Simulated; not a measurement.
# Al2O3: a O vacancy, part 2 of 3

What does a O vacancy do to the electrons of Al2O3 (R-3 host)? The defect is relaxed in a supercell and its densities are compared with the perfect crystal's.

DFT PBE, scalar-relativistic, plane waves, PAW.

### Step 3. Relaxing the defect cell

Atoms within 3.2 Å of the site are nudged at random by about 0.03 Å, and the nearest get small starting moments, so that symmetry and spin can break.

Contents of input.yaml:

```yaml
crystal:
  lattice:
    - [-4.7976, -2.769896, 4.462709]
    - [4.7976, -2.769896, 4.462709]
    - [0.0, 5.539791, 4.462709]
  atoms:
    - { symbol: Al, position: [0.0, 0.0, 0.0] }
    - { symbol: Al, position: [0.4936552994, 0.501618911, 0.0008647574], spin: 0.5 }
    - { symbol: Al, position: [0.5, 0.0, 0.5] }
    - { symbol: Al, position: [0.0, 0.5, 0.5] }
    - { symbol: Al, position: [0.498349919, 0.4976813811, 0.493584738], spin: 0.5 }
    - { symbol: Al, position: [0.0, 0.0, 0.5] }
    - { symbol: Al, position: [0.0, 0.5, 0.0] }
    - { symbol: Al, position: [0.5, 0.0, 0.0] }
    - { symbol: Al, position: [0.693198, 0.693198, 0.693198] }
    - { symbol: Al, position: [0.193198, 0.193198, 0.693198] }
    - { symbol: Al, position: [0.1872285684, 0.698223181, 0.1938113405], spin: 0.5 }
    - { symbol: Al, position: [0.690058965, 0.1879788933, 0.1985253576] }
    - { symbol: Al, position: [0.3007327911, 0.3086777466, 0.3039345917], spin: 0.5 }
    - { symbol: Al, position: [0.806802, 0.806802, 0.306802] }
    - { symbol: Al, position: [0.806802, 0.306802, 0.806802] }
    - { symbol: Al, position: [0.306802, 0.806802, 0.806802] }
    - { symbol: O, position: [0.914167, 0.0582, 0.252005] }
    - { symbol: O, position: [0.914167, 0.5582, 0.752005] }
    - { symbol: O, position: [0.414167, 0.0582, 0.752005] }
    - { symbol: O, position: [0.433122789, 0.7532799299, 0.5870023043] }
    - { symbol: O, position: [0.9418, 0.247995, 0.585833] }
    - { symbol: O, position: [0.9418, 0.747995, 0.085833] }
    - { symbol: O, position: [0.433609649, 0.2495037359, 0.0800552808] }
    - { symbol: O, position: [0.7440846565, 0.5866265833, 0.4443782297] }
    - { symbol: O, position: [0.247995, 0.085833, 0.4418] }
    - { symbol: O, position: [0.2493155612, 0.5811544864, 0.939811336] }
    - { symbol: O, position: [0.747995, 0.085833, 0.9418] }
    - { symbol: O, position: [0.2530223268, 0.409543469, 0.5628249555] }
    - { symbol: O, position: [0.752005, 0.914167, 0.5582] }
    - { symbol: O, position: [0.7511377297, 0.4165618907, 0.0546026654] }
    - { symbol: O, position: [0.2480598222, 0.9087229606, 0.0565968778] }
    - { symbol: O, position: [0.5564422596, 0.2565755155, 0.4146807441] }
    - { symbol: O, position: [0.0573926344, 0.7589449977, 0.415186553] }
    - { symbol: O, position: [0.0582, 0.252005, 0.914167] }
    - { symbol: O, position: [0.5594545765, 0.7491072106, 0.9110387386] }
    - { symbol: O, position: [0.585833, 0.4418, 0.747995] }
    - { symbol: O, position: [0.085833, 0.9418, 0.747995] }
    - { symbol: O, position: [0.0846485742, 0.444136711, 0.2523139472] }
    - { symbol: O, position: [0.5851767585, 0.9394540214, 0.2520180634] }
magnetization:
  spin_polarized: true
basis:
  ecutwfc: 420
  fft_grid_basis: typed
kpoints:
  mp_grid: { grid: [3, 3, 3] }
hamiltonian:
  xc: pbe
  pseudopotentials: { kind: paw }
scf:
  occupations: { method: gaussian, width: 0.05 }
output:
  forces: true
  stress: false
  eigenvalues: false
  bader: false
  write_density: false
  volumetric_format: npy
  populations: true
relax:
  adjacent_minimum: "off"
  max_steps: 30
  f_tol: 0.05
```

Launch:

```
$ dft run input.yaml --threads 4 --pin off --max-ram 10240MiB --backend cpu --events-out ev --progress --plain --runs-dir out
```

What it wrote:

```text
settings of this run that can trade accuracy for cost: output.eigenvalues: false. Do not mix this run's numbers with those of runs without the same settings; the input reference describes each key
Warning: RAYON_NUM_THREADS=4 ignored (pool sized by the plan → 4); use --threads N
Engine: dft, aarch64-unknown-linux-gnu
Pseudopotentials: kind: paw
Pseudopotential: Al, paw, valence charge 3, recommended cutoff 420 eV (normal), Al.paw
Pseudopotential: O, paw, valence charge 6, recommended cutoff 420 eV (normal), O.paw
Functional definition: PBE
  parameter kappa = 0.804
  parameter beta = 0.06672455060314922
  exchange = pbe_x(kappa = kappa, mu = beta*pi^2/3)
  correlation = pbe_c(beta = beta)
Crystal: 39 atoms, lattice volume = 355.826 Å³
Basis set: ecut = 420 eV, 6945 PW (Γ), exchange–correlation on 96×96×96 points (8 copies of the dense FFT grid, shifted against one another)
Bands: 133, of which v1, the nominal top of the filled ones, is band 93 counted from 1 (92 counted from 0)
Symmetry: 1 space group operations
Space group: P1 (ITA 1), of the structure as read, at distance tolerance 7.1e-5 Å
Magnetic group: BNS 1.1 (UNI 1), of the structure as read, at distance tolerance 7.1e-5 Å
k-points: 14 of 27 (time reversal used)
Non-local potential: Al, projectors of the file, l = 0: 2, l = 1: 2, l = 2: 1
Non-local potential: O, projectors of the file, l = 0: 2, l = 1: 2, l = 2: 1
PAW form: soft (Blöchl's): semilocal exchange-correlation on the pseudo side does not see the compensation charge
PAW one-centre angular grid: Al, 110 points (default); XC on 64 Gauss nodes
PAW one-centre angular grid: O, 110 points (default); XC on 64 Gauss nodes
Initial density: superposition of atomic densities (chi_scale 0.1, normalization cell, long waves kept (reshape's long-wave potential 0.19 eV rms))
Starting moments: Σ|m| = 2 μB on 4 of 39 sites
Initial wavefunctions: pseudopotential atomic-orbital guess
Functional: x = pbe(κ = 0.804, μ = 0.2195149727645171), c = pbe(β = 0.06672455060314922)
SCF iter   1: F=—  HF=-21718.376081 eV  |F-HF|=—  |Δ(HF+E_count)|=         —  Δρ=6.14e-2 (↑6.02e-2 ↓6.14e-2)  dr2=5.19e1  dr2_m=7.77e-2  M=0.000 μB ∫|m|=0.310 μB  β_m=0.30  ethr=3.10e-3  ⟨swp⟩=6.6  Hψ=16877  notcnv=0  defer=526
preconditioner: auto → Resta (q_TF=auto, 2.449 Å⁻¹)  ε∞=3.2  [insulator: Δε(μ)=3.808 eV  Ē_g=18.036 eV  σ=0.050 eV  W_gap=1.00  n_scr=86 (ndim 8)  ℏωp=26.8 eV  f_vac=0.000  D(μ)=0.00/eV (n_scr^D=0)  ε∞_Penn≈3.2]
spin=Collinear: Resta preconditioning applied to the charge; magnetization (m = ρ↑ − ρ↓) channel mixes plain (no charge-response kernel on spin).
SCF iter   2: F=—  HF=-21706.803297 eV  |F-HF|=—  |Δ(HF+E_count)|=    1.16e1  Δρ=2.93e-2 (↑2.87e-2 ↓2.93e-2)  dr2=1.29e1  dr2_m=3.82e-2  M=0.000 μB ∫|m|=0.261 μB  β_m=0.30  ethr=3.10e-3  ⟨swp⟩=2.1  Hψ=6865  notcnv=0  defer=1007
SCF iter   3: F=—  HF=-21703.735220 eV  |F-HF|=—  |Δ(HF+E_count)|=    3.07e0  Δρ=1.60e-2 (↑1.59e-2 ↓1.60e-2)  dr2=1.91e0  dr2_m=1.87e-2  M=0.000 μB ∫|m|=0.230 μB  β_m=0.30  ethr=3.10e-3  ⟨swp⟩=2.0  Hψ=5945  notcnv=0  defer=1008
SCF iter   4: F=—  HF=-21703.521329 eV  |F-HF|=—  |Δ(HF+E_count)|=   2.14e-1  Δρ=2.63e-3 (↑2.63e-3 ↓2.63e-3)  dr2=4.60e-2  dr2_m=9.00e-3  M=0.000 μB ∫|m|=0.164 μB  β_m=0.30  ethr=1.03e-3  ⟨swp⟩=2.7  Hψ=5382  notcnv=0  defer=1008
SCF iter   5: F=—  HF=-21703.549380 eV  |F-HF|=—  |Δ(HF+E_count)|=   2.81e-2  Δρ=1.82e-3 (↑1.82e-3 ↓1.74e-3)  dr2=1.88e-2  dr2_m=4.70e-3  M=0.000 μB ∫|m|=0.128 μB  β_m=0.30  ethr=2.47e-5  ⟨swp⟩=1.5  Hψ=3741  notcnv=0  defer=1007
SCF iter   6: F=—  HF=-21703.565422 eV  |F-HF|=—  |Δ(HF+E_count)|=   1.60e-2  Δρ=9.80e-4 (↑9.24e-4 ↓9.80e-4)  dr2=1.34e-3  dr2_m=2.56e-3  M=0.000 μB ∫|m|=0.099 μB  β_m=0.30  ethr=1.01e-5  ⟨swp⟩=2.0  Hψ=4790  notcnv=0  defer=1007
Mixer restart at iter 6: flushing history
spin-set hold released at iteration 6 (site moments contracting): the magnetisation degrees of freedom join the quasi-Newton model from the next iteration; the mixer history was flushed
SCF iter   7: F=—  HF=-21703.568990 eV  |F-HF|=—  |Δ(HF+E_count)|=   3.57e-3  Δρ=7.20e-4 (↑6.88e-4 ↓7.20e-4)  dr2=7.19e-4  dr2_m=1.42e-3  M=0.000 μB ∫|m|=0.077 μB  β_m=0.65  ethr=7.21e-7  ⟨swp⟩=2.0  Hψ=4793  notcnv=0  defer=1007
SCF iter   8: F=—  HF=-21703.573816 eV  |F-HF|=—  |Δ(HF+E_count)|=   4.83e-3  Δρ=1.76e-4 (↑1.41e-4 ↓1.76e-4)  dr2=9.63e-5  dr2_m=5.71e-5  M=0.000 μB ∫|m|=0.013 μB  β_m=0.68  ethr=3.86e-7  ⟨swp⟩=3.0  Hψ=7092  notcnv=0  defer=1007
SCF iter   9: F=—  HF=-21703.573897 eV  |F-HF|=—  |Δ(HF+E_count)|=   8.06e-5  Δρ=7.52e-5 (↑7.52e-5 ↓5.98e-5)  dr2=1.43e-5  dr2_m=1.15e-5  M=0.000 μB ∫|m|=0.003 μB  β_m=0.80  ethr=3.36e-8  ⟨swp⟩=4.0  Hψ=10637  notcnv=0
SCF iter  10: F=—  HF=-21703.573909 eV  |F-HF|=—  |Δ(HF+E_count)|=   1.22e-5  Δρ=1.33e-5 (↑1.32e-5 ↓1.33e-5)  dr2=1.16e-6  dr2_m=2.56e-7  M=0.000 μB ∫|m|=0.001 μB  β_m=0.76  ethr=7.69e-9  ⟨swp⟩=3.0  Hψ=8415  notcnv=0
SCF iter  11: F=-21703.573910 eV  HF=-21703.573910 eV  |F-HF|=2.25e-8  |Δ(HF+E_count)|=   6.52e-7  Δρ=4.33e-6 (↑4.14e-6 ↓4.33e-6)  dr2=2.03e-7  dr2_m=6.30e-9  M=0.000 μB ∫|m|=0.000 μB  ethr=6.22e-10  ⟨swp⟩=2.0  Hψ=6440  notcnv=0
WARN: the starting moments were not kept: the SCF closed with an absolute magnetisation of 1.6e-4 μB, where they sum to 2 μB in size (4 sites). That is at most 0.1 of that sum. Measured as dr2_m measures the in/out step, that magnetisation stands 5.4e-10 eV from none, at or under the dr2_threshold of 6.3e-5 eV: it is no larger than a step whose dr2_m would equal this threshold. The system may hold no moment; this SCF shows only that its start led to no more than that. To try another start: raise the starting moments (crystal.atoms[].spin, magnetization.per_species, magnetization.initial_magnetization, or on a non-collinear deck that types none of these the spinor_matrix: blocks that start its atoms; where the total moment is fixed, keep their sum and leave initial_magnetization as it is; typed ones take the place of any that the run laid by itself, positive ones on a crystal's lanthanoids without a Hubbard term where scf.initial_density.shell_occupations: [] is typed) or, if the notice of its spin-set hold's release reads "site moments contracting" or "site moments show no strong build", lengthen the hold (scf.mixing.spin_hold: { on: { confirm: 4 } }). Each may lead to a state that holds a moment. A second SCF, from the converged charge density, with the starting moments and any scf.initial_density.shell_occupations laid on it anew, would have followed, and was not run: the deck does not ask for one (magnetization.retry_lost_moments is false, the default). To let it run, set magnetization.retry_lost_moments: true and run the deck again, where that key's refused combinations let it; where memory then withholds it, that run's warning says so.
SCF 1 converged in 11 iterations: F = -21703.573910 eV  dr2 = 2.03e-7
relax step   1: F+E_penalty+E_count = -21703.57390993 eV  Δ(F+E_penalty+E_count) = +0.000e0 eV  max|allowed force component| = 1.951e0 eV/Å  Δτ_max = 0.0000 Å  (11 SCF iters, dr2 threshold 6.25e-5 eV, accepted)
[... 12 lines left out ...]
relax step   2: F+E_penalty+E_count = -21703.87538875 eV  Δ(F+E_penalty+E_count) = -3.015e-1 eV  max|allowed force component| = 1.168e0 eV/Å  Δτ_max = 0.0621 Å  (4 SCF iters, dr2 threshold 1.00e-4 eV, accepted)
[... 9 lines left out ...]
relax step   3: F+E_penalty+E_count = -21704.08957342 eV  Δ(F+E_penalty+E_count) = -2.142e-1 eV  max|allowed force component| = 1.682e-1 eV/Å  Δτ_max = 0.1280 Å  (5 SCF iters, dr2 threshold 8.52e-5 eV, accepted)
[... 13 lines left out ...]
relax step   4: F+E_penalty+E_count = -21704.10052892 eV  Δ(F+E_penalty+E_count) = -1.096e-2 eV  max|allowed force component| = 7.874e-2 eV/Å  Δτ_max = 0.0233 Å  (8 SCF iters, accepted)
[... 13 lines left out ...]
relax step   5: F+E_penalty+E_count = -21704.09808089 eV  Δ(F+E_penalty+E_count) = +2.448e-3 eV  max|allowed force component| = 1.180e-1 eV/Å  Δτ_max = 0.0590 Å  (8 SCF iters, rejected (line search))
[... 13 lines left out ...]
relax step   6: F+E_penalty+E_count = -21704.10218680 eV  Δ(F+E_penalty+E_count) = -1.658e-3 eV  max|allowed force component| = 1.714e-2 eV/Å  Δτ_max = 0.0199 Å  (8 SCF iters, accepted)
SCF converged after 8 iterations
Magnetization: 0.0000 μB (93.0000 up, 93.0000 down)
Absolute magnetization: 0.0000 μB (∫|ρ↑−ρ↓|, with the PAW one-centre terms)
Spin contamination: 0.0000 ħ² per cell (⟨S²⟩ above its minimum at these occupations)
Per-site moments (μB) at R_I (Å): [(-5.6544702653279255e-9, 0.7787961441564845), (3.1537792091985574e-7, 0.7825649207693949), (1.3559392168426802e-8, 0.7862035837867377), (3.437763032701291e-9, 0.7867319557195958), (-2.702865668990933e-8, 0.7836123621799644), (-6.613395719141272e-10, 0.7883001558399076), (-2.86850442506198e-9, 0.7754824813059458), (3.991653359994489e-8, 0.7874339383862736), (-1.1912569674742192e-10, 0.7525047788620164), (-3.358738053720309e-9, 0.7546295084641246), (-7.112564285334275e-7, 0.7654149209974459), (-1.8194090989098094e-8, 0.752611726262132), (2.3780971495768682e-7, 0.750620008441108), (-1.5957579256818314e-9, 0.7470102312906447), (2.400546274067772e-10, 0.7542974445873074), (1.2897952463863225e-9, 0.7517532157595642), (6.732406660192242e-9, 0.7542408481515777), (1.959107887080568e-9, 0.7525047788620164), (1.5027472838157555e-9, 0.7552684001933317), (-1.6847298321117457e-7, 0.7572279309706264), (1.0934988829258966e-9, 0.7556712284531094), (1.1894398593852665e-7, 0.7470102312906447), (4.1234718466462336e-7, 0.7514560894710897), (-2.0557843350610684e-8, 0.75543058486775), (-2.5064580382512358e-8, 0.7524815374092563), (1.3303347442174818e-7, 0.7517532157595642), (1.0791051468990577e-8, 0.7542974445873074), (-4.2053948108856344e-8, 0.7582087756232202), (2.592091201806155e-10, 0.7544290957178342), (1.0456432352381403e-7, 0.752611726262132), (-1.6266771943013786e-7, 0.7654149209974459), (3.2112692509301484e-7, 0.7552570765682519), (-1.7200472322904998e-7, 0.7655088407916617), (2.0995727236954283e-9, 0.7546295084641246), (-3.361285066684683e-8, 0.7548766806293753), (-2.2688760986325578e-8, 0.7568888302511863), (7.857796874535964e-10, 0.7530388766070354), (1.4229770952412458e-7, 0.750620008441108), (-6.470445016603999e-8, 0.7580967739753514)]
Free energy (F): -21704.102187 eV
Harris-Foulkes:  -21704.102187 eV  (|F-HF|=4.11e-10)
Internal energy: -21704.102187 eV  (E = F + TS)
E sigma→0 (E₀):  -21704.102187 eV
Fermi energy:    11.192793 eV
--- Per-component energies (eV) ---
  E_band       = 106.621637
  E_kinetic    = 4549.019754
  E_local      = -8477.686962  (includes V_loc(G=0)·N_el)
  E_nonlocal   = 1250.227097
  E_hartree    = 3185.787891
  E_xc         = -2377.965730
  E_vxc        = -2690.308775  (∫ρ·V_xc dr)
  E_paw        = -11127.623161  (= ΣΔE_a)
  E_vpaw       = -896.263769  (= ΣTr[D̂ρ^β])
  E_aug_tail   = 0.058227  (compensation charges beyond the density's cutoff)
  E_ewald      = -8705.919303
  E_smearing   = -0.000000  (= −TS)
  E_closure    = 0.000000  (closes the sum)
  Σ components = -21704.102187   (vs F -21704.102187, Δ=0.00e0)
--- Forces (eV/Å), atoms counted from 1 ---
  atom   1  Al    -0.00443871     0.00201828    -0.00766830
  atom   2  Al     0.00669637     0.00719588     0.01714309
  atom   3  Al    -0.00275403     0.00457207     0.00066736
  atom   4  Al    -0.00091963    -0.00383535     0.00166211
  atom   5  Al     0.00255303    -0.00329124     0.00072313
  atom   6  Al    -0.00202238     0.00184374    -0.00596047
  atom   7  Al    -0.00010773     0.00030528     0.00763458
  atom   8  Al     0.00232280    -0.00046011    -0.01034625
  atom   9  Al     0.00646293    -0.00154592    -0.00200253
  atom  10  Al    -0.00265647    -0.00061956     0.00112879
  atom  11  Al    -0.00904977     0.00557128     0.00025333
  atom  12  Al     0.00757387     0.00197272     0.00237857
  atom  13  Al     0.00984705     0.00170313    -0.00295786
  atom  14  Al    -0.00110036     0.00115840    -0.00208120
  atom  15  Al     0.00223713    -0.00639205    -0.00206591
  atom  16  Al    -0.00294816    -0.00142997    -0.00013775
  atom  17  O     -0.00613179    -0.00074995     0.00768331
  atom  18  O     -0.00699114    -0.00353896     0.00232138
  atom  19  O     -0.00267355    -0.00057784     0.00216121
  atom  20  O     -0.00812595    -0.00031788    -0.00000414
  atom  21  O      0.00116286     0.00208912     0.00063776
  atom  22  O     -0.00128429    -0.00250099     0.00063585
  atom  23  O      0.00217983    -0.01213052     0.00026063
  atom  24  O      0.00164348     0.00238488    -0.00399826
  atom  25  O     -0.00153181     0.01219487    -0.00697843
  atom  26  O     -0.00254931    -0.00302449     0.00026120
  atom  27  O     -0.00224368     0.00174449    -0.00192173
  atom  28  O      0.00470190    -0.00650540     0.00301880
  atom  29  O     -0.00080203     0.00396106    -0.00043965
  atom  30  O     -0.00162162     0.00305219    -0.00296629
  atom  31  O      0.00212386    -0.00432962     0.00063821
  atom  32  O      0.00139474    -0.00336452     0.00494880
  atom  33  O     -0.00581133     0.00273279    -0.00233226
  atom  34  O      0.00464820     0.00230239     0.00193853
  atom  35  O      0.00137487     0.00154724     0.00002409
  atom  36  O      0.00788861    -0.00195363    -0.00511169
  atom  37  O      0.00251588    -0.00387762    -0.00274967
  atom  38  O     -0.00262127     0.00182311     0.00662586
  atom  39  O      0.00103375     0.00025149    -0.00295667
  max |Σ_I F_I| component: 6.75e-5 eV/Å
--- Relaxed structure (6 steps of the walk, 5 accepted, 0 SCFs on fresh bases) ---
  F+E_penalty+E_count = -21704.10218680 eV   max|allowed force component| = 1.714e-2 eV/Å
  atoms:
    - { symbol: Al, position: [-0.0005104388279718029, -0.0026472793763396545, 0.00211264426076267] }
    - { symbol: Al, position: [0.49549363519605744, 0.49878026422791444, -0.0013712315505329808] }
    - { symbol: Al, position: [0.49851991516671346, 0.00023622923552213404, 0.499757362468625] }
    - { symbol: Al, position: [-0.0025883446126809817, 0.5003406724088714, 0.49904443025730927] }
    - { symbol: Al, position: [0.4959351729811213, 0.5005516180838925, 0.5005491108411882] }
    - { symbol: Al, position: [-0.0014168444550836934, -0.00024612783136815364, 0.49998817436556653] }
    - { symbol: Al, position: [-0.0017286388560941723, 0.5049960399007091, 0.001296630226113732] }
    - { symbol: Al, position: [0.4996338196786506, -0.000609830982745474, -0.0003146964624778925] }
    - { symbol: Al, position: [0.6920614085656442, 0.6937601247494593, 0.6933185705604884] }
    - { symbol: Al, position: [0.19132130822441007, 0.19390540409642332, 0.6950602072131741] }
    - { symbol: Al, position: [0.2155540218337791, 0.6861949105566861, 0.20353665915702313] }
    - { symbol: Al, position: [0.6931387526034477, 0.19501438827834047, 0.19289171754178913] }
    - { symbol: Al, position: [0.3039524943604234, 0.3054822632018103, 0.30540257592224485] }
    - { symbol: Al, position: [0.8066448670262882, 0.8057916502565078, 0.3036748068518865] }
    - { symbol: Al, position: [0.8059210108609824, 0.3070917648253116, 0.8071438994218114] }
    - { symbol: Al, position: [0.3039149566484731, 0.8064570056367091, 0.8070848923956474] }
    - { symbol: O, position: [0.9138902168147128, 0.060006494886720996, 0.2526142919530198] }
    - { symbol: O, position: [0.9131144860723609, 0.5595349953885749, 0.7510744405235682] }
    - { symbol: O, position: [0.41395333607877394, 0.05999082904900893, 0.7518412038035027] }
    - { symbol: O, position: [0.43811741296346407, 0.7485312717219468, 0.5841472846142695] }
    - { symbol: O, position: [0.939136567257087, 0.248303170977402, 0.5846098916218488] }
    - { symbol: O, position: [0.9365866713836297, 0.7489127198999557, 0.08244953346127704] }
    - { symbol: O, position: [0.4380601401268811, 0.2485237381113372, 0.08447463563243598] }
    - { symbol: O, position: [0.744193320227704, 0.5853339577744953, 0.43849372004950676] }
    - { symbol: O, position: [0.2467829123187496, 0.08482372392358345, 0.4407276886138381] }
    - { symbol: O, position: [0.24621425291315802, 0.5834561941053443, 0.9367982386342583] }
    - { symbol: O, position: [0.7461432289950164, 0.08599593586399612, 0.9414884326304163] }
    - { symbol: O, position: [0.24998929366707967, 0.41602522378525886, 0.5589136005891142] }
    - { symbol: O, position: [0.7504269193811897, 0.9155121166921115, 0.5592932934312789] }
    - { symbol: O, position: [0.7483857650531376, 0.41779034207381605, 0.06050837224897093] }
    - { symbol: O, position: [0.2523368458627333, 0.9131039928891014, 0.06031537474346649] }
    - { symbol: O, position: [0.5564820172810117, 0.25574397274853605, 0.4128871928582434] }
    - { symbol: O, position: [0.0585214325006983, 0.7514925844212647, 0.4144380987620622] }
    - { symbol: O, position: [0.056755771298852675, 0.25269191032472704, 0.9164895112987177] }
    - { symbol: O, position: [0.5573024574637719, 0.751740150323174, 0.9149990823514886] }
    - { symbol: O, position: [0.5833206635349429, 0.44045094674366636, 0.7472113336853177] }
    - { symbol: O, position: [0.08336715574481912, 0.9414703263652755, 0.7482915249833488] }
    - { symbol: O, position: [0.08392173021396754, 0.4404872676745191, 0.24813016159035953] }
    - { symbol: O, position: [0.5834071869520991, 0.9416006619884817, 0.24829781944907098] }
--- Löwdin populations: 39 sites ---
  site symbol       q [e]    m [muB]
     0     Al      1.7266    -0.0000
     1     Al      1.8840     0.0000
     2     Al      1.7226     0.0000
     3     Al      1.7211     0.0000
     4     Al      1.8476    -0.0000
     5     Al      1.7114     0.0000
     6     Al      1.7114    -0.0000
     7     Al      1.7125     0.0000
     8     Al      1.7019     0.0000
     9     Al      1.7028    -0.0000
    10     Al      2.0217    -0.0000
    11     Al      1.6984    -0.0000
    12     Al      1.8177     0.0000
    13     Al      1.7064    -0.0000
    14     Al      1.7038     0.0000
    15     Al      1.7004     0.0000
    16      O      6.7969     0.0000
    17      O      6.7960     0.0000
    18      O      6.7954     0.0000
    19      O      6.7950    -0.0000
    20      O      6.7967     0.0000
    21      O      6.8080     0.0000
    22      O      6.7986     0.0000
    23      O      6.7947    -0.0000
    24      O      6.7988    -0.0000
    25      O      6.7970     0.0000
    26      O      6.7962     0.0000
    27      O      6.7968    -0.0000
    28      O      6.7960    -0.0000
    29      O      6.7944     0.0000
    30      O      6.7912    -0.0000
    31      O      6.7950     0.0000
    32      O      6.7912    -0.0000
    33      O      6.7942     0.0000
    34      O      6.7945    -0.0000
    35      O      6.8024    -0.0000
    36      O      6.7967    -0.0000
    37      O      6.7966     0.0000
    38      O      6.7979    -0.0000
  spilling = 0.008546 (of n_electrons = 186.000000)
settings of this run that can trade accuracy for cost: output.eigenvalues: false. Do not mix this run's numbers with those of runs without the same settings; the input reference describes each key
```

Wall time 3.6 min (4 threads of Arm Neoverse V1, shared host); peak memory 1.7 GiB.

| step | energy from step 1 (eV) | largest force component (eV/Å) |
| --- | --- | --- |
| 1 | 0.000 | 1.951 |
| 2 | -0.301 | 1.168 |
| 3 | -0.516 | 0.168 |
| 4 | -0.527 | 0.079 |
| 5 | -0.524 | 0.118 |
| 6 | -0.528 | 0.017 |

(Part 2 of 3 ends here.)
